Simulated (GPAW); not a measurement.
# MgO2 (Pa-3) in GPAW: further runs, part 2 of 3

GPAW 26.7.0.

**4. Relaxation of cell and atoms, PBEsol+D3(BJ)**

The input, run.py:

```python
from ase import Atoms
from ase.calculators.mixing import SumCalculator
from ase.filters import FrechetCellFilter
from ase.io import write
from ase.optimize import BFGS
from dftd3.ase import DFTD3
from gpaw import GPAW, PW, setup_paths

setup_paths.insert(0, '.')

atoms = Atoms(['Mg', 'Mg', 'Mg', 'Mg', 'O', 'O', 'O', 'O', 'O', 'O', 'O', 'O'],
              cell=[[4.82861247, 0.0, 0.0],
                    [0.0, 4.82861247, 0.0],
                    [0.0, 0.0, 4.82861247]],
              scaled_positions=[[0.0, 0.0, 0.0],
                                [0.5, 0.0, 0.5],
                                [0.5, 0.5, 0.0],
                                [0.0, 0.5, 0.5],
                                [0.58942444, 0.91057556, 0.08942444],
                                [0.91057556, 0.08942444, 0.58942444],
                                [0.08942444, 0.58942444, 0.91057556],
                                [0.41057556, 0.41057556, 0.41057556],
                                [0.58942444, 0.58942444, 0.58942444],
                                [0.91057556, 0.41057556, 0.08942444],
                                [0.08942444, 0.91057556, 0.41057556],
                                [0.41057556, 0.08942444, 0.91057556]],
              pbc=True)

calc = GPAW(mode=PW(800),
            xc='PBEsol',
            kpts={'size': (4, 4, 4), 'gamma': True},
            occupations={'name': 'fermi-dirac', 'width': 0.05},
            nbands=71,
            convergence={'density': 1e-05, 'forces': 0.0001},
            maxiter=150,
            txt='gpaw.txt')
atoms.calc = SumCalculator([calc, DFTD3(method='pbesol', damping='d3bj')])
opt = BFGS(FrechetCellFilter(atoms), trajectory='relax.traj', logfile='-')
done = opt.run(fmax=0.02, steps=60)
calc.write('gs.gpw')
write('result.traj', atoms)
print('Converged:', done)
print('Cell:', atoms.cell.cellpar().round(4))
print('Volume:', round(atoms.get_volume(), 4))
print(atoms.get_scaled_positions().round(5))
```

Potentials or basis: PAW data sets generated in the run's folder for this functional, pw.

On the command line:

```
> gpaw-setup -f PBEsol Mg O
> OMP_NUM_THREADS=1 python run.py
```

gpaw.txt:

```text
__  _  _
 | _ |_)|_||  |
 |__||  | ||/\| - 26.7.0

Input parameters:
  mode=PW(ecut=800.0),
  convergence={'density': 1e-05, 'forces': 0.0001},
  kpts=MonkhorstPack(size=(4, 4, 4), gamma=True),
  maxiter=150,
  nbands=71,
  occupations=Occupations(name='fermi-dirac', width=0.05),
  xc=XC(name='PBEsol')

Diagonalizing LCAO Hamiltonian
Converting LCAO to pw mode
    .-----------.
   /|           |
  / O           |
 *  | O         |
 | MgO    O     |
 |  |  O    O   |
 |  .--Mg--O----.
 | /     Mg  O /
 |/           /
 Mg----------*

Atoms  # Å, Bohr magnetons
|    | symbol |        x |        y |        z |    initial magnetic moments |
|----|--------|----------|----------|----------|-----------------------------|
|  0 |     Mg | 0.000000 | 0.000000 | 0.000000 | ( 0.0000,  0.0000,  0.0000) |
|  1 |     Mg | 2.414306 | 0.000000 | 2.414306 | ( 0.0000,  0.0000,  0.0000) |
|  2 |     Mg | 2.414306 | 2.414306 | 0.000000 | ( 0.0000,  0.0000,  0.0000) |
|  3 |     Mg | 0.000000 | 2.414306 | 2.414306 | ( 0.0000,  0.0000,  0.0000) |
|  4 |      O | 2.846102 | 4.396817 | 0.431796 | ( 0.0000,  0.0000,  0.0000) |
|  5 |      O | 4.396817 | 0.431796 | 2.846102 | ( 0.0000,  0.0000,  0.0000) |
|  6 |      O | 0.431796 | 2.846102 | 4.396817 | ( 0.0000,  0.0000,  0.0000) |
|  7 |      O | 1.982510 | 1.982510 | 1.982510 | ( 0.0000,  0.0000,  0.0000) |
|  8 |      O | 2.846102 | 2.846102 | 2.846102 | ( 0.0000,  0.0000,  0.0000) |
[... 253 lines left out ...]
Atoms  # Å, Bohr magnetons
|    | symbol |        x |        y |        z |    initial magnetic moments |
|----|--------|----------|----------|----------|-----------------------------|
|  0 |     Mg | 0.000000 | 0.000000 | 0.000000 | ( 0.0000,  0.0000,  0.0000) |
|  1 |     Mg | 2.413990 | 0.000000 | 2.413990 | ( 0.0000,  0.0000,  0.0000) |
|  2 |     Mg | 2.413990 | 2.413990 | 0.000000 | ( 0.0000,  0.0000,  0.0000) |
|  3 |     Mg | 0.000000 | 2.413990 | 2.413990 | ( 0.0000,  0.0000,  0.0000) |
|  4 |      O | 2.842664 | 4.399305 | 0.428674 | ( 0.0000,  0.0000,  0.0000) |
|  5 |      O | 4.399305 | 0.428674 | 2.842664 | ( 0.0000,  0.0000,  0.0000) |
|  6 |      O | 0.428674 | 2.842664 | 4.399305 | ( 0.0000,  0.0000,  0.0000) |
|  7 |      O | 1.985315 | 1.985315 | 1.985315 | ( 0.0000,  0.0000,  0.0000) |
|  8 |      O | 2.842664 | 2.842664 | 2.842664 | ( 0.0000,  0.0000,  0.0000) |
|  9 |      O | 4.399305 | 1.985315 | 0.428674 | ( 0.0000,  0.0000,  0.0000) |
| 10 |      O | 0.428674 | 4.399305 | 1.985315 | ( 0.0000,  0.0000,  0.0000) |
| 11 |      O | 1.985315 | 0.428674 | 4.399305 | ( 0.0000,  0.0000,  0.0000) |

Unit cell  # Å
| periodic |        x |        y |        z |  lengths |    angles |
|----------|----------|----------|----------|----------|-----------|
|      yes | 4.827979 | 0.000000 | 0.000000 | 4.827979 | 90.000000 |
|      yes | 0.000000 | 4.827979 | 0.000000 | 4.827979 | 90.000000 |
|      yes | 0.000000 | 0.000000 | 4.827979 | 4.827979 | 90.000000 |

Number of symmetries: 6
Symmetry operations  # r_c * U_cc + t_c -> r_c
|   | kind |            matrix            |
|---|------|------------------------------|
| 0 |  E   |  1, 0, 0,  0, 1, 0,  0, 0, 1 |
| 1 |  C3  |  0, 1, 0,  0, 0, 1,  1, 0, 0 |
| 2 |  C3  |  0, 0, 1,  1, 0, 0,  0, 1, 0 |
| 3 |  S6  |  0, 0,-1, -1, 0, 0,  0,-1, 0 |
| 4 |  S6  |  0,-1, 0,  0, 0,-1, -1, 0, 0 |
| 5 |  i   | -1, 0, 0,  0,-1, 0,  0, 0,-1 |
[... 990 lines left out ...]
|        x |        y |        z |
|----------|----------|----------|
|  0.00000 | -0.00000 |  0.00000 |  # Mg   0
|  0.00000 | -0.00000 | -0.00000 |  # Mg   1
|  0.00000 |  0.00000 | -0.00000 |  # Mg   2
| -0.00000 | -0.00000 |  0.00000 |  # Mg   3
|  0.00329 | -0.00418 |  0.00347 |  # O    4
| -0.00418 |  0.00347 |  0.00329 |  # O    5
|  0.00347 |  0.00329 | -0.00418 |  # O    6
| -0.00601 | -0.00601 | -0.00601 |  # O    7
|  0.00601 |  0.00601 |  0.00601 |  # O    8
| -0.00347 | -0.00329 |  0.00418 |  # O    9
|  0.00418 | -0.00347 | -0.00329 |  # O   10
| -0.00329 |  0.00418 | -0.00347 |  # O   11

# Writing to gs.gpw (mode='')
```

stdout:

```text
Step          Energy          fmax
BFGS:    0      -73.652441        0.371688
BFGS:    1      -73.663509        0.123995
BFGS:    2      -73.664355        0.065495
BFGS:    3      -73.664559        0.063105
BFGS:    4      -73.666410        0.010286
Converged: True
Cell: [ 4.8144  4.8144  4.8144 90.0009 90.0009 90.0009]
Volume: 111.5916
[[0.      0.      0.     ]
 [0.5     0.      0.5    ]
 [0.5     0.5     0.     ]
 [0.      0.5     0.5    ]
 [0.58863 0.9114  0.08862]
 [0.9114  0.08862 0.58863]
 [0.08862 0.58863 0.9114 ]
 [0.41139 0.41139 0.41139]
 [0.58861 0.58861 0.58861]
 [0.91138 0.41137 0.0886 ]
 [0.0886  0.91138 0.41137]
 [0.41137 0.0886  0.91138]]
```

Run time: 7.8 min. Hardware: 1 thread of Arm Neoverse V1, shared host; peak memory 0.48 GiB.

Results:

* Free energy: -73.6664 eV
* Relaxed volume: 9.30 Å³/atom
* Relaxed cell: a = 4.814 Å, b = 4.814 Å, c = 4.814 Å, α = 90.00°, β = 90.00°, γ = 90.00°
* Space group after relaxing (to 0.05 Å): Pa-3 (No. 205)
* Energy gained by relaxing: 1.2 meV/atom
* Ionic steps: 5
* Pressure after relaxing: 0.0 GPa
* Largest force after relaxing: 0.010 eV/Å
* Band gap on the k mesh: 4.04 eV, indirect (least direct gap 4.24 eV)
* Dispersion energy per atom: -0.159 eV

Forces on the atoms (eV/Å):
```
Mg   0.000  0.000  0.000
Mg   0.000  0.000  0.000
Mg   0.000  0.000  0.000
Mg   0.000  0.000  0.000
O    0.003 -0.004  0.003
O   -0.004  0.003  0.003
O    0.003  0.003 -0.004
O   -0.006 -0.006 -0.006
O    0.006  0.006  0.006
O   -0.003 -0.003  0.004
O    0.004 -0.003 -0.003
O   -0.003  0.004 -0.003
```

The path:
| step | energy change (eV) | largest force (eV/Å) | pressure (GPa) | volume (Å³) |
| --- | --- | --- | --- | --- |
| 1 | 0.0000 | 0.3717 | -1.88 | 112.58 |
| 2 | -0.0111 | 0.1240 | -1.42 | 112.54 |
| 3 | -0.0119 | 0.0138 | -1.12 | 112.49 |
| 4 | -0.0121 | 0.0157 | -1.08 | 112.46 |
| 5 | -0.0140 | 0.0103 | -0.01 | 111.59 |

Final structure:
```xyz
12
Lattice="4.8144 0.0000 0.0000 0.0000 4.8144 0.0000 0.0000 0.0000 4.8144" Properties=species:S:1:pos:R:3 pbc="T T T"
Mg    0.0000    0.0000    0.0000
Mg    2.4072    0.0000    2.4072
Mg    2.4072    2.4072    0.0000
Mg    0.0000    2.4072    2.4072
O     2.8339    4.3878    0.4266
O     4.3878    0.4266    2.8339
O     0.4266    2.8339    4.3878
O     1.9806    1.9806    1.9806
O     2.8338    2.8338    2.8338
O     4.3877    1.9805    0.4265
O     0.4265    4.3877    1.9805
O     1.9805    0.4265    4.3877
```

Caveat: the real-space grid changes only in steps as the cell moves. A k mesh can miss the band edges.

**5. Relaxation of cell and atoms, PBEsol+D3(BJ)+ATM**

run.py, as its differences from that of step 4:

```diff
@@ -36,3 +36,3 @@
             txt='gpaw.txt')
-atoms.calc = SumCalculator([calc, DFTD3(method='pbesol', damping='d3bj')])
+atoms.calc = SumCalculator([calc, DFTD3(damping='d3bj', params_tweaks=dict(method='pbesol', atm=True))])
 opt = BFGS(FrechetCellFilter(atoms), trajectory='relax.traj', logfile='-')
```

On the command line:

```
> gpaw-setup -f PBEsol Mg O
> OMP_NUM_THREADS=1 python run.py
```

It took 8.1 min on 1 thread of Arm Neoverse V1, shared host; peak memory 0.46 GiB.

It converged, with:

- Free energy: -73.4972 eV
- Relaxed volume: 9.33 Å³/atom
- Relaxed cell: a = 4.820 Å, b = 4.820 Å, c = 4.820 Å, α = 90.00°, β = 90.00°, γ = 90.00°
- Space group after relaxing (to 0.05 Å): Pa-3 (No. 205)
- Energy gained by relaxing: 1.0 meV/atom
- Ionic steps: 5
- Pressure after relaxing: -0.1 GPa
- Largest force after relaxing: 0.017 eV/Å
- Band gap on the k mesh: 4.02 eV, indirect (least direct gap 4.22 eV)
- Dispersion energy per atom: -0.144 eV

Forces in eV/Å, atoms in the order of the input:
```
Mg   0.000  0.000  0.000
Mg   0.000  0.000  0.000
Mg   0.000  0.000  0.000
Mg   0.000  0.000  0.000
O   -0.010  0.009 -0.010
O    0.009 -0.010 -0.010
O   -0.010 -0.010  0.009
O    0.007  0.007  0.007
O   -0.007 -0.007 -0.007
O    0.010  0.010 -0.009
O   -0.009  0.010  0.010
O    0.010 -0.009  0.010
```

The path:
```tsv
step	energy change (eV)	largest force (eV/Å)	pressure (GPa)	volume (Å³)
1	0.0000	0.3716	-1.42	112.58
2	-0.0109	0.1246	-0.97	112.55
3	-0.0115	0.0097	-0.70	112.51
4	-0.0116	0.0068	-0.69	112.50
5	-0.0123	0.0170	-0.10	112.00
```

Final structure:
```
Mg O
1.0
     4.82028   -0.00004   -0.00004
    -0.00004    4.82028   -0.00004
    -0.00004   -0.00004    4.82028
Mg O
4 8
Cartesian
  0.0000 0.0000 0.0000
  2.4101 0.0000 2.4101
  2.4101 2.4101 0.0000
  0.0000 2.4101 2.4101
  2.8373 4.3932 0.4271
  4.3932 0.4271 2.8373
  0.4271 2.8373 4.3932
  1.9830 1.9830 1.9830
  2.8372 2.8372 2.8372
  4.3931 1.9829 0.4270
  0.4270 4.3931 1.9829
  1.9829 0.4270 4.3931
```

Levels at points of the mesh, in eV from the valence-band top:
```tsv
k point	band 40	band 41	band 42	band 43	band 44	band 45	band 46	band 47	band 48	band 49
(0.00, 0.00, 0.00)	-0.51	-0.51	-0.51	0.00	0.00	4.72	4.72	4.72	4.72	6.41
(0.50, 0.00, 0.00)	-0.88	-0.73	-0.73	-0.13	-0.13	4.10	4.10	4.57	4.57	8.76
(0.50, 0.50, 0.00)	-0.70	-0.50	-0.50	-0.50	-0.50	4.33	4.33	4.33	4.33	9.47
(0.50, 0.50, 0.50)	-0.75	-0.57	-0.57	-0.57	-0.57	4.65	4.65	4.65	4.65	9.27
```

Caveat: the real-space grid changes only in steps as the cell moves.

[end of part 2 of 3]
